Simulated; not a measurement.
# NbH2: one candidate structure, part 2 of 2

Where does NbH2 go from the start given, structure reported for this formula (Fm-3m, No. 225)?

DFT r2SCAN, scalar-relativistic, plane waves, PAW. Earlier steps stand in the parts before.

**3. Full relaxation**

Input file input.yaml:

```yaml
crystal:
  lattice:
    - [0.0, 2.2815, 2.2815]
    - [2.2815, 0.0, 2.2815]
    - [2.2815, 2.2815, 0.0]
  atoms:
    - { symbol: Nb, position: [0.0, 0.0, 0.0] }
    - { symbol: H, position: [0.25, 0.25, 0.25] }
    - { symbol: H, position: [0.75, 0.75, 0.75] }
basis:
  ecutwfc: 500
kpoints:
  mp_grid: { grid: [18, 18, 18] }
hamiltonian:
  xc: r2scan
scf:
  occupations: { method: gaussian, width: 0.1 }
output:
  forces: true
  stress: true
  eigenvalues: true
relax:
  adjacent_minimum: "off"
  f_tol: 0.01
  max_steps: 80
  cell: { stress_tol: 0.05 }
```

Launch:

```
dft run input.yaml --threads 1 --pin off --max-ram 2560MiB --backend cpu --events-out ev --progress --plain --runs-dir out
```

The log of the run:

```text
Warning: RAYON_NUM_THREADS=1 ignored (pool sized by the plan → 1); use --threads N
Engine: dft, aarch64-unknown-linux-gnu
Pseudopotentials: kind: paw
Pseudopotential: Nb, paw, valence charge 13, recommended cutoff 500 eV (meta_gga), Nb.paw
Pseudopotential: H, paw, valence charge 1, recommended cutoff 500 eV (meta_gga), H.paw
Functional definition: r2SCAN
  parameter k0 = 0.174
  parameter k1 = 0.065
  parameter a1 = 4.9479
  exchange = r2scan_x(k0 = k0, k1 = k1, a1 = a1)
  correlation = r2scan_c
Crystal: 3 atoms, lattice volume = 23.752 Å³
Basis set: ecut = 500 eV, 609 PW (Γ), exchange–correlation on 96×96×96 points (64 copies of the dense FFT grid, shifted against one another)
Bands: 12, of which v1, the nominal top of the filled ones, is band 8 counted from 1 (7 counted from 0)
Symmetry: 48 space group operations
Space group: Fm-3m (ITA 225), of the structure as read, at distance tolerance 2.9e-5 Å
k-points: 195 of 5832
Non-local potential: Nb, projectors of the file, l = 0: 3, l = 1: 2, l = 2: 2, l = 3: 1
Non-local potential: H, projectors of the file, l = 0: 2, l = 1: 1
PAW form: soft (Blöchl's): semilocal exchange-correlation on the pseudo side does not see the compensation charge
PAW frozen core: Nb, regenerated for the run's functional (the file was generated under x = pbe(κ = 0.804, μ = 0.2195149727645171), c = pbe(β = 0.06672455060314922))
PAW one-centre angular grid: Nb, 590 points (default); XC on 160 Gauss nodes
PAW one-centre angular grid: H, 302 points (default); XC on 160 Gauss nodes
Initial density: superposition of atomic densities (neutral atoms: chi_scale 0, normalization atom), corrected by the library's trained network
Initial wavefunctions: pseudopotential atomic-orbital guess
Functional: x = r2scan, c = r2scan; τ floored in thin density (d = 2e-4 eV/Å³)
SCF iter   1: F=—  HF=-4596.340343 eV  |F-HF|=—  |Δ(HF+E_count)|=         —  Δρ=8.53e-3  dr2=1.02e-2  dr2_τ=1.90e-2  ethr=1.77e-3  ⟨swp⟩=5.1  Hψ=14025  notcnv=0
preconditioner: auto → none  [metal: Δε(μ)=0.059 eV  Ē_g=9.281 eV  σ=0.100 eV  W_gap=0.31  n_scr=8 (ndim 8)  ℏωp=20.2 eV  f_vac=0.000  D(μ)=0.91/eV (n_scr^D=8)  sad-step TF]
SCF iter   2: F=—  HF=-4596.333204 eV  |F-HF|=—  |Δ(HF+E_count)|=   7.14e-3  Δρ=4.94e-3  dr2=3.18e-3  dr2_τ=1.85e-4  ethr=6.82e-5  ⟨swp⟩=2.0  Hψ=5334  notcnv=0  defer=42
SCF iter   3: F=—  HF=-4596.332841 eV  |F-HF|=—  |Δ(HF+E_count)|=   3.63e-4  Δρ=7.89e-4  dr2=1.06e-4  dr2_τ=8.63e-6  ethr=2.12e-5  ⟨swp⟩=2.8  Hψ=3706  notcnv=0  defer=42
SCF iter   4: F=—  HF=-4596.332857 eV  |F-HF|=—  |Δ(HF+E_count)|=   1.62e-5  Δρ=2.24e-4  dr2=5.69e-6  dr2_τ=6.60e-7  ethr=7.08e-7  ⟨swp⟩=2.1  Hψ=2896  notcnv=0  defer=42
SCF iter   5: F=—  HF=-4596.332869 eV  |F-HF|=—  |Δ(HF+E_count)|=   1.19e-5  Δρ=3.53e-5  dr2=1.25e-7  dr2_τ=1.20e-8  ethr=3.80e-8  ⟨swp⟩=2.7  Hψ=3908  notcnv=0  defer=42
SCF iter   6: F=-4596.332870 eV  HF=-4596.332870 eV  |F-HF|=8.79e-10  |Δ(HF+E_count)|=   5.92e-7  Δρ=9.63e-6  dr2=2.19e-8  dr2_τ=2.85e-9  ethr=6.67e-10  ⟨swp⟩=7.1  Hψ=11332  notcnv=0
SCF 1 converged in 6 iterations: F = -4596.332870 eV  dr2 = 2.19e-8
relax step   1: F+E_penalty+E_count = -4596.33286967 eV  Δ(F+E_penalty+E_count) = +0.000e0 eV  max|allowed force component| = 1.132e-18 eV/Å  Δτ_max = 0.0000 Å  P = -1.933 GPa  Ω = 23.752 Å³  (6 SCF iters, dr2 threshold 1.00e-7 eV, accepted)
Crystal: 3 atoms, lattice volume = 23.136 Å³
Initial density: handed on by an earlier stage of this run
Initial wavefunctions: those handed on with the density
iter 1 solved again at ethr=9.22e-6 eV; its pass at ethr=3.10e-3 eV (dr2=1.38e-3 eV) is discarded
SCF iter   1: F=—  HF=-4596.313787 eV  |F-HF|=—  |Δ(HF+E_count)|=         —  Δρ=2.54e-3  dr2=1.33e-3  dr2_τ=8.98e-3  ethr=9.22e-6  ⟨swp⟩=1.6  Hψ=15722  notcnv=0
preconditioner: auto → none  [metal: Δε(μ)=0.014 eV  Ē_g=9.481 eV  σ=0.100 eV  W_gap=0.08  n_scr=8 (ndim 8)  ℏωp=20.4 eV  f_vac=0.000  D(μ)=0.91/eV (n_scr^D=8)]
SCF iter   2: F=—  HF=-4596.331393 eV  |F-HF|=—  |Δ(HF+E_count)|=   1.76e-2  Δρ=1.55e-3  dr2=3.46e-4  dr2_τ=4.33e-5  ethr=8.86e-6  ⟨swp⟩=2.0  Hψ=3846  notcnv=0
SCF iter   3: F=—  HF=-4596.331374 eV  |F-HF|=—  |Δ(HF+E_count)|=   1.92e-5  Δρ=4.32e-4  dr2=2.40e-5  dr2_τ=4.40e-6  ethr=2.31e-6  ⟨swp⟩=1.8  Hψ=2778  notcnv=0
SCF iter   4: F=—  HF=-4596.331383 eV  |F-HF|=—  |Δ(HF+E_count)|=   8.63e-6  Δρ=5.25e-5  dr2=2.73e-7  dr2_τ=5.83e-8  ethr=2.00e-9  ⟨swp⟩=4.5  Hψ=12662  notcnv=0
SCF iter   5: F=-4596.331383 eV  HF=-4596.331383 eV  |F-HF|=2.14e-8  |Δ(HF+E_count)|=   2.84e-7  Δρ=1.64e-5  dr2=3.54e-8  dr2_τ=2.67e-9  ethr=1.82e-9  ⟨swp⟩=2.4  Hψ=7789  notcnv=0
SCF 2 converged in 5 iterations: F = -4596.331383 eV  dr2 = 3.54e-8
relax step   2: F+E_penalty+E_count = -4596.33138319 eV  Δ(F+E_penalty+E_count) = +1.486e-3 eV  max|allowed force component| = 3.012e-18 eV/Å  Δτ_max = 0.0000 Å  P = +3.026 GPa  Ω = 23.136 Å³  energy of the carried Pulay correction = +3.974e-4 eV  (5 SCF iters, dr2 threshold 3.00e-7 eV, rejected (line search))
Crystal: 3 atoms, lattice volume = 23.508 Å³
iter 1 solved again at ethr=3.44e-6 eV; its pass at ethr=3.10e-3 eV (dr2=5.16e-4 eV) is discarded
SCF iter   1: F=—  HF=-4596.327935 eV  |F-HF|=—  |Δ(HF+E_count)|=         —  Δρ=1.51e-3  dr2=4.99e-4  dr2_τ=3.37e-3  ethr=3.44e-6  ⟨swp⟩=2.1  Hψ=15494  notcnv=0
preconditioner: auto → none  [metal: Δε(μ)=0.013 eV  Ē_g=9.304 eV  σ=0.100 eV  W_gap=0.07  n_scr=8 (ndim 8)  ℏωp=20.3 eV  f_vac=0.000  D(μ)=0.94/eV (n_scr^D=8)]
SCF iter   2: F=—  HF=-4596.334557 eV  |F-HF|=—  |Δ(HF+E_count)|=   6.62e-3  Δρ=9.80e-4  dr2=1.42e-4  dr2_τ=2.04e-5  ethr=3.33e-6  ⟨swp⟩=2.0  Hψ=3818  notcnv=0
SCF iter   3: F=—  HF=-4596.334542 eV  |F-HF|=—  |Δ(HF+E_count)|=   1.43e-5  Δρ=3.21e-4  dr2=1.39e-5  dr2_τ=1.70e-6  ethr=9.50e-7  ⟨swp⟩=1.5  Hψ=2646  notcnv=0
SCF iter   4: F=—  HF=-4596.334546 eV  |F-HF|=—  |Δ(HF+E_count)|=   3.25e-6  Δρ=1.29e-4  dr2=2.34e-6  dr2_τ=1.72e-7  ethr=9.29e-8  ⟨swp⟩=1.5  Hψ=2622  notcnv=0
SCF iter   5: F=—  HF=-4596.334547 eV  |F-HF|=—  |Δ(HF+E_count)|=   9.70e-7  Δρ=2.48e-5  dr2=8.56e-8  dr2_τ=7.67e-9  ethr=1.56e-8  ⟨swp⟩=2.2  Hψ=2861  notcnv=0
SCF iter   6: F=—  HF=-4596.334546 eV  |F-HF|=—  |Δ(HF+E_count)|=   2.29e-7  Δρ=3.42e-6  dr2=1.54e-9  dr2_τ=1.65e-10  ethr=5.71e-10  ⟨swp⟩=2.6  Hψ=3447  notcnv=0
SCF iter   7: F=-4596.334546 eV  HF=-4596.334546 eV  |F-HF|=3.64e-12  |Δ(HF+E_count)|=  4.04e-10  Δρ=2.12e-7  dr2=6.46e-12  dr2_τ=3.85e-13  ethr=1.00e-12  ⟨swp⟩=4.8  Hψ=11268  notcnv=0
SCF 3 converged in 7 iterations: F = -4596.334546 eV  dr2 = 6.46e-12
relax step   3: F+E_penalty+E_count = -4596.33454648 eV  Δ(F+E_penalty+E_count) = -1.677e-3 eV  max|allowed force component| = 2.096e-18 eV/Å  Δτ_max = 0.0000 Å  P = -0.048 GPa  Ω = 23.508 Å³  energy of the carried Pulay correction = +1.562e-4 eV  (7 SCF iters, accepted)
Initial wavefunctions: pseudopotential atomic-orbital guess (no wavefunctions were taken with the density)
iter 1 solved again at ethr=3.86e-9 eV; its pass at ethr=3.10e-3 eV (dr2=5.80e-7 eV) is discarded
SCF iter   1: F=—  HF=-4596.334388 eV  |F-HF|=—  |Δ(HF+E_count)|=         —  Δρ=3.17e-5  dr2=2.55e-8  dr2_τ=2.75e-7  ethr=3.86e-9  ⟨swp⟩=3.6  Hψ=21011  notcnv=0
preconditioner: auto → none  [metal: Δε(μ)=0.012 eV  Ē_g=9.323 eV  σ=0.100 eV  W_gap=0.07  n_scr=8 (ndim 8)  ℏωp=20.3 eV  f_vac=0.000  D(μ)=0.94/eV (n_scr^D=8)]
SCF iter   2: F=—  HF=-4596.334388 eV  |F-HF|=—  |Δ(HF+E_count)|=   7.80e-8  Δρ=1.58e-5  dr2=6.07e-9  dr2_τ=8.63e-9  ethr=1.70e-10  ⟨swp⟩=2.8  Hψ=3853  notcnv=0
SCF iter   3: F=—  HF=-4596.334388 eV  |F-HF|=—  |Δ(HF+E_count)|=   1.50e-8  Δρ=8.69e-7  dr2=7.96e-11  dr2_τ=3.14e-11  ethr=4.05e-11  ⟨swp⟩=3.0  Hψ=3822  notcnv=0
SCF iter   4: F=-4596.334388 eV  HF=-4596.334388 eV  |F-HF|=1.82e-11  |Δ(HF+E_count)|=  1.20e-10  Δρ=2.35e-7  dr2=3.82e-12  dr2_τ=3.06e-12  ethr=1.00e-12  ⟨swp⟩=6.1  Hψ=9432  notcnv=0
SCF 4 converged in 4 iterations: F = -4596.334388 eV  dr2 = 3.82e-12
relax step   4: F+E_penalty+E_count = -4596.33438818 eV  Δ(F+E_penalty+E_count) = +1.583e-4 eV  max|allowed force component| = 1.012e-18 eV/Å  Δτ_max = 0.0000 Å  P = -0.050 GPa  Ω = 23.508 Å³  stress off target by 5.02e-2 GPa  SCF on the basis re-selected at this cell (its energy is not comparable with the rows above)  (4 SCF iters)
basis re-selected at this cell: Δ(F+E_penalty+E_count) = +1.583e-4 eV, ΔP = -0.002 GPa vs the last step (what re-selecting the basis moved, of the pressure what is left beyond the Pulay correction that the steps carried, after the strain that the cell walked since its last selection, with what the two solves' SCF thresholds leave and, on support functions, any second-order correction that the steps lacked; it is no measure of the basis error at this ecutwfc). This SCF's stress stands 5.02e-2 GPa from its target on what of the cell is left free (relax.cell.stress_tol is 5.00e-2 GPa) and its largest allowed force component is 1.01e-18 eV/Å (relax.f_tol is 1.00e-2 eV/Å): not within both, so this SCF does not close the relaxation
Crystal: 3 atoms, lattice volume = 23.501 Å³
iter 1 solved again at ethr=9.81e-10 eV; its pass at ethr=3.10e-3 eV (dr2=1.47e-7 eV) is discarded
SCF iter   1: F=—  HF=-4596.334391 eV  |F-HF|=—  |Δ(HF+E_count)|=         —  Δρ=2.55e-5  dr2=1.41e-7  dr2_τ=9.32e-7  ethr=9.81e-10  ⟨swp⟩=2.0  Hψ=15043  notcnv=0
preconditioner: auto → none  [metal: Δε(μ)=0.012 eV  Ē_g=9.326 eV  σ=0.100 eV  W_gap=0.07  n_scr=8 (ndim 8)  ℏωp=20.3 eV  f_vac=0.000  D(μ)=0.94/eV (n_scr^D=8)]
SCF iter   2: F=—  HF=-4596.334393 eV  |F-HF|=—  |Δ(HF+E_count)|=   1.86e-6  Δρ=1.61e-5  dr2=3.85e-8  dr2_τ=5.30e-9  ethr=9.38e-10  ⟨swp⟩=2.0  Hψ=3818  notcnv=0
SCF iter   3: F=-4596.334393 eV  HF=-4596.334393 eV  |F-HF|=7.02e-10  |Δ(HF+E_count)|=   3.15e-9  Δρ=5.18e-6  dr2=3.58e-9  dr2_τ=4.82e-10  ethr=4.20e-11  ⟨swp⟩=3.0  Hψ=8579  notcnv=0
SCF 5 converged in 3 iterations: F = -4596.334393 eV  dr2 = 3.58e-9
relax step   5: F+E_penalty+E_count = -4596.33439325 eV  Δ(F+E_penalty+E_count) = -5.076e-6 eV  max|allowed force component| = 4.337e-19 eV/Å  Δτ_max = 0.0000 Å  P = -0.000 GPa  Ω = 23.501 Å³  energy of the carried Pulay correction = +4.086e-6 eV  (3 SCF iters, dr2 threshold 6.30e-9 eV, accepted)
iter 1 solved again at ethr=2.75e-9 eV; its pass at ethr=3.10e-3 eV (dr2=4.13e-7 eV) is discarded
SCF iter   1: F=—  HF=-4596.334393 eV  |F-HF|=—  |Δ(HF+E_count)|=         —  Δρ=5.17e-6  dr2=3.54e-9  dr2_τ=4.86e-10  ethr=2.75e-9  ⟨swp⟩=3.5  Hψ=21106  notcnv=0
preconditioner: auto → none  [metal: Δε(μ)=0.012 eV  Ē_g=9.325 eV  σ=0.100 eV  W_gap=0.07  n_scr=8 (ndim 8)  ℏωp=20.3 eV  f_vac=0.000  D(μ)=0.94/eV (n_scr^D=8)]
SCF iter   2: F=—  HF=-4596.334393 eV  |F-HF|=—  |Δ(HF+E_count)|=   9.16e-9  Δρ=2.39e-6  dr2=6.95e-10  dr2_τ=8.59e-11  ethr=2.36e-11  ⟨swp⟩=1.9  Hψ=2808  notcnv=0
SCF iter   3: F=-4596.334393 eV  HF=-4596.334393 eV  |F-HF|=2.73e-12  |Δ(HF+E_count)|=  3.38e-10  Δρ=2.82e-7  dr2=1.28e-11  dr2_τ=3.84e-12  ethr=1.00e-12  ⟨swp⟩=4.6  Hψ=11560  notcnv=0
SCF 6 converged in 3 iterations: F = -4596.334393 eV  dr2 = 1.28e-11
relax step   6: F+E_penalty+E_count = -4596.33439325 eV  Δ(F+E_penalty+E_count) = -3.174e-10 eV  max|allowed force component| = 1.446e-18 eV/Å  Δτ_max = 0.0000 Å  P = -0.000 GPa  Ω = 23.501 Å³  stress off target by 4.18e-4 GPa  SCF on the basis re-selected at this cell (its energy is not comparable with the rows above)  (3 SCF iters)
basis re-selected at this cell: Δ(F+E_penalty+E_count) = -3.174e-10 eV, ΔP = -0.000 GPa vs the last step (what re-selecting the basis moved, of the pressure what is left beyond the Pulay correction that the steps carried, after the strain that the cell walked since its last selection, with what the two solves' SCF thresholds leave and, on support functions, any second-order correction that the steps lacked; it is no measure of the basis error at this ecutwfc). This SCF's stress stands 4.18e-4 GPa from its target on what of the cell is left free (relax.cell.stress_tol is 5.00e-2 GPa) and its largest allowed force component is 1.45e-18 eV/Å (relax.f_tol is 1.00e-2 eV/Å): within both
SCF converged after 3 iterations
Free energy (F): -4596.334393 eV
Harris-Foulkes:  -4596.334393 eV  (|F-HF|=2.73e-12)
Internal energy: -4596.329701 eV  (E = F + TS)
E sigma→0 (E₀):  -4596.332047 eV
Entropy (-TS):   -0.004692 eV (-1.564 meV/atom)
Fermi energy:    15.448522 eV
--- Per-component energies (eV) ---
  E_band       = -113.531496
  E_kinetic    = 423.294210
  E_local      = -798.858985  (includes V_loc(G=0)·N_el)
  E_nonlocal   = 122.240700
  E_hartree    = 248.332959
  E_xc         = -188.968959
  E_vxc        = -263.641653  (∫ρ·V_xc dr)
  E_paw        = -3091.253928  (= ΣΔE_a)
  E_vpaw       = -109.299720  (= ΣTr[D̂ρ^β])
  E_aug_tail   = -0.000917  (compensation charges beyond the density's cutoff)
  E_vtau       = 16.068869  (kinetic-family band-sum trace: ∫τ·v_τ [+ j·A + Jᵃ·Aᵃ] dr)
  E_ewald      = -1310.922351
  E_core_change = -0.192431  (= ΣΔE_core)
  E_smearing   = -0.004692  (= −TS)
  E_closure    = 0.000000  (closes the sum)
  Σ components = -4596.334393   (vs F -4596.334393, Δ=0.00e0)
--- Forces (eV/Å), atoms counted from 1 ---
  atom   1  Nb     0.00000000     0.00000000    -0.00000000
  atom   2  H      0.00000000    -0.00000000    -0.00000000
  atom   3  H     -0.00000000     0.00000000     0.00000000
  max |Σ_I F_I| component: 1.30e-18 eV/Å
--- Stress (GPa, compression-positive) ---
       -0.000418      -0.000000       0.000000
       -0.000000      -0.000418      -0.000000
       -0.000000      -0.000000      -0.000418
  P = ⅓ Tr σ = -0.0004 GPa (-0.004 kbar)
--- Band table (eV; the first three rows and the last of 195) ---
  k-point 0: bands = ["-41.8915", "-16.9229", "-16.9229", "-16.9229", "4.0343", "13.8788", "14.0227", "14.0227", "14.0227", "16.7807", "16.7807", "28.3046"]
  k-point 1: bands = ["-41.8885", "-16.9468", "-16.9257", "-16.9257", "4.1237", "12.7836", "14.0689", "14.0689", "15.2265", "16.7413", "16.7413", "27.3715"]
  k-point 2: bands = ["-41.8802", "-17.0151", "-16.9339", "-16.9339", "4.3825", "11.7553", "14.1938", "14.1938", "16.5703", "16.6483", "16.6483", "26.1840"]
  k-point 194: bands = ["-41.7620", "-17.4601", "-17.3757", "-17.1779", "8.2521", "8.6868", "12.0303", "15.9069", "18.4702", "20.1659", "20.8781", "22.4024"]
--- Relaxed structure (4 steps of the walk, 3 accepted, 2 SCFs on fresh bases) ---
  F+E_penalty+E_count = -4596.33439325 eV   max|allowed force component| = 1.446e-18 eV/Å   (the final SCF, on the basis selected at the relaxed cell)
  cell:  # Å, volume = 23.5015 Å³
    - [-4.076297627437329e-34, 2.273465094280443, 2.273465094280443]
    - [2.273465094280443, 3.0572232208582105e-34, 2.273465094280443]
    - [2.273465094280443, 2.273465094280443, -5.09537203289559e-34]
  atoms:
    - { symbol: Nb, position: [-6.082904898871259e-35, 2.3347876204220509e-35, 1.0757975912850918e-34] }
    - { symbol: H, position: [0.25, 0.25, 0.25] }
    - { symbol: H, position: [0.7500000000000001, 0.7500000000000001, 0.7500000000000001] }
```

Run time: 42 s. Hardware: 1 thread of Arm Neoverse V1, shared host; peak memory 0.42 GiB.

Step by step:

| step | energy from step 1 (eV/cell) | largest force component (eV/Å) | pressure (GPa) | volume (Å³) |
| --- | --- | --- | --- | --- |
| 1 | 0.0000 | 0.0000 | -1.93 | 23.75 |
| 2 | 0.0015 | 0.0000 | 3.03 | 23.14 |
| 3 | -0.0017 | 0.0000 | -0.05 | 23.51 |
| 4 | -0.0015 | 0.0000 | -0.05 | 23.51 |
| 5 | -0.0015 | 0.0000 | 0.00 | 23.50 |
| 6 | -0.0015 | 0.0000 | 0.00 | 23.50 |

Step 1 is the start. Steps 4, 6 each repeat the geometry before them on a plane-wave basis chosen anew, so the energy can jump there without any move. Step 2 was tried and not accepted.

Lengths and angles in the start's conventional setting:

|  | before | after | change |
| --- | --- | --- | --- |
| a (Å) | 4.563 | 4.547 | -0.4 % |
| b (Å) | 4.563 | 4.547 | -0.4 % |
| c (Å) | 4.563 | 4.547 | -0.4 % |
| volume (Å³/atom) | 7.92 | 7.83 | -1.1 % |
| shortest distance (Å) | 1.976 | 1.969 | -0.4 % |
| space group (0.01 Å) | Fm-3m | Fm-3m | same |

The run keeps the 48 symmetry operations of the start, so it could not have lowered the symmetry.

**4. Results**

This closing draws on all 2 parts. Changes of volume or cell count from the first structure of part 1.

Formation energies count from the elements, computed with the same settings in runs not shown here.

| quantity | value |
| --- | --- |
| cell (conventional) | a = 4.547 Å, b = 4.547 Å, c = 4.547 Å, α = 90.00°, β = 90.00°, γ = 90.00° |
| space group | Fm-3m (No. 225) |
| volume | 7.83 Å³/atom |
| gap on the mesh | none (metal) |
| formation energy from the elements | -0.270 eV/atom |

The space group stayed Fm-3m, and from the first guess the volume went from 7.92 to 7.83 Å³/atom. With -0.27 eV/atom it lies under the elements, which doesn't yet make it stable against other compounds of them.
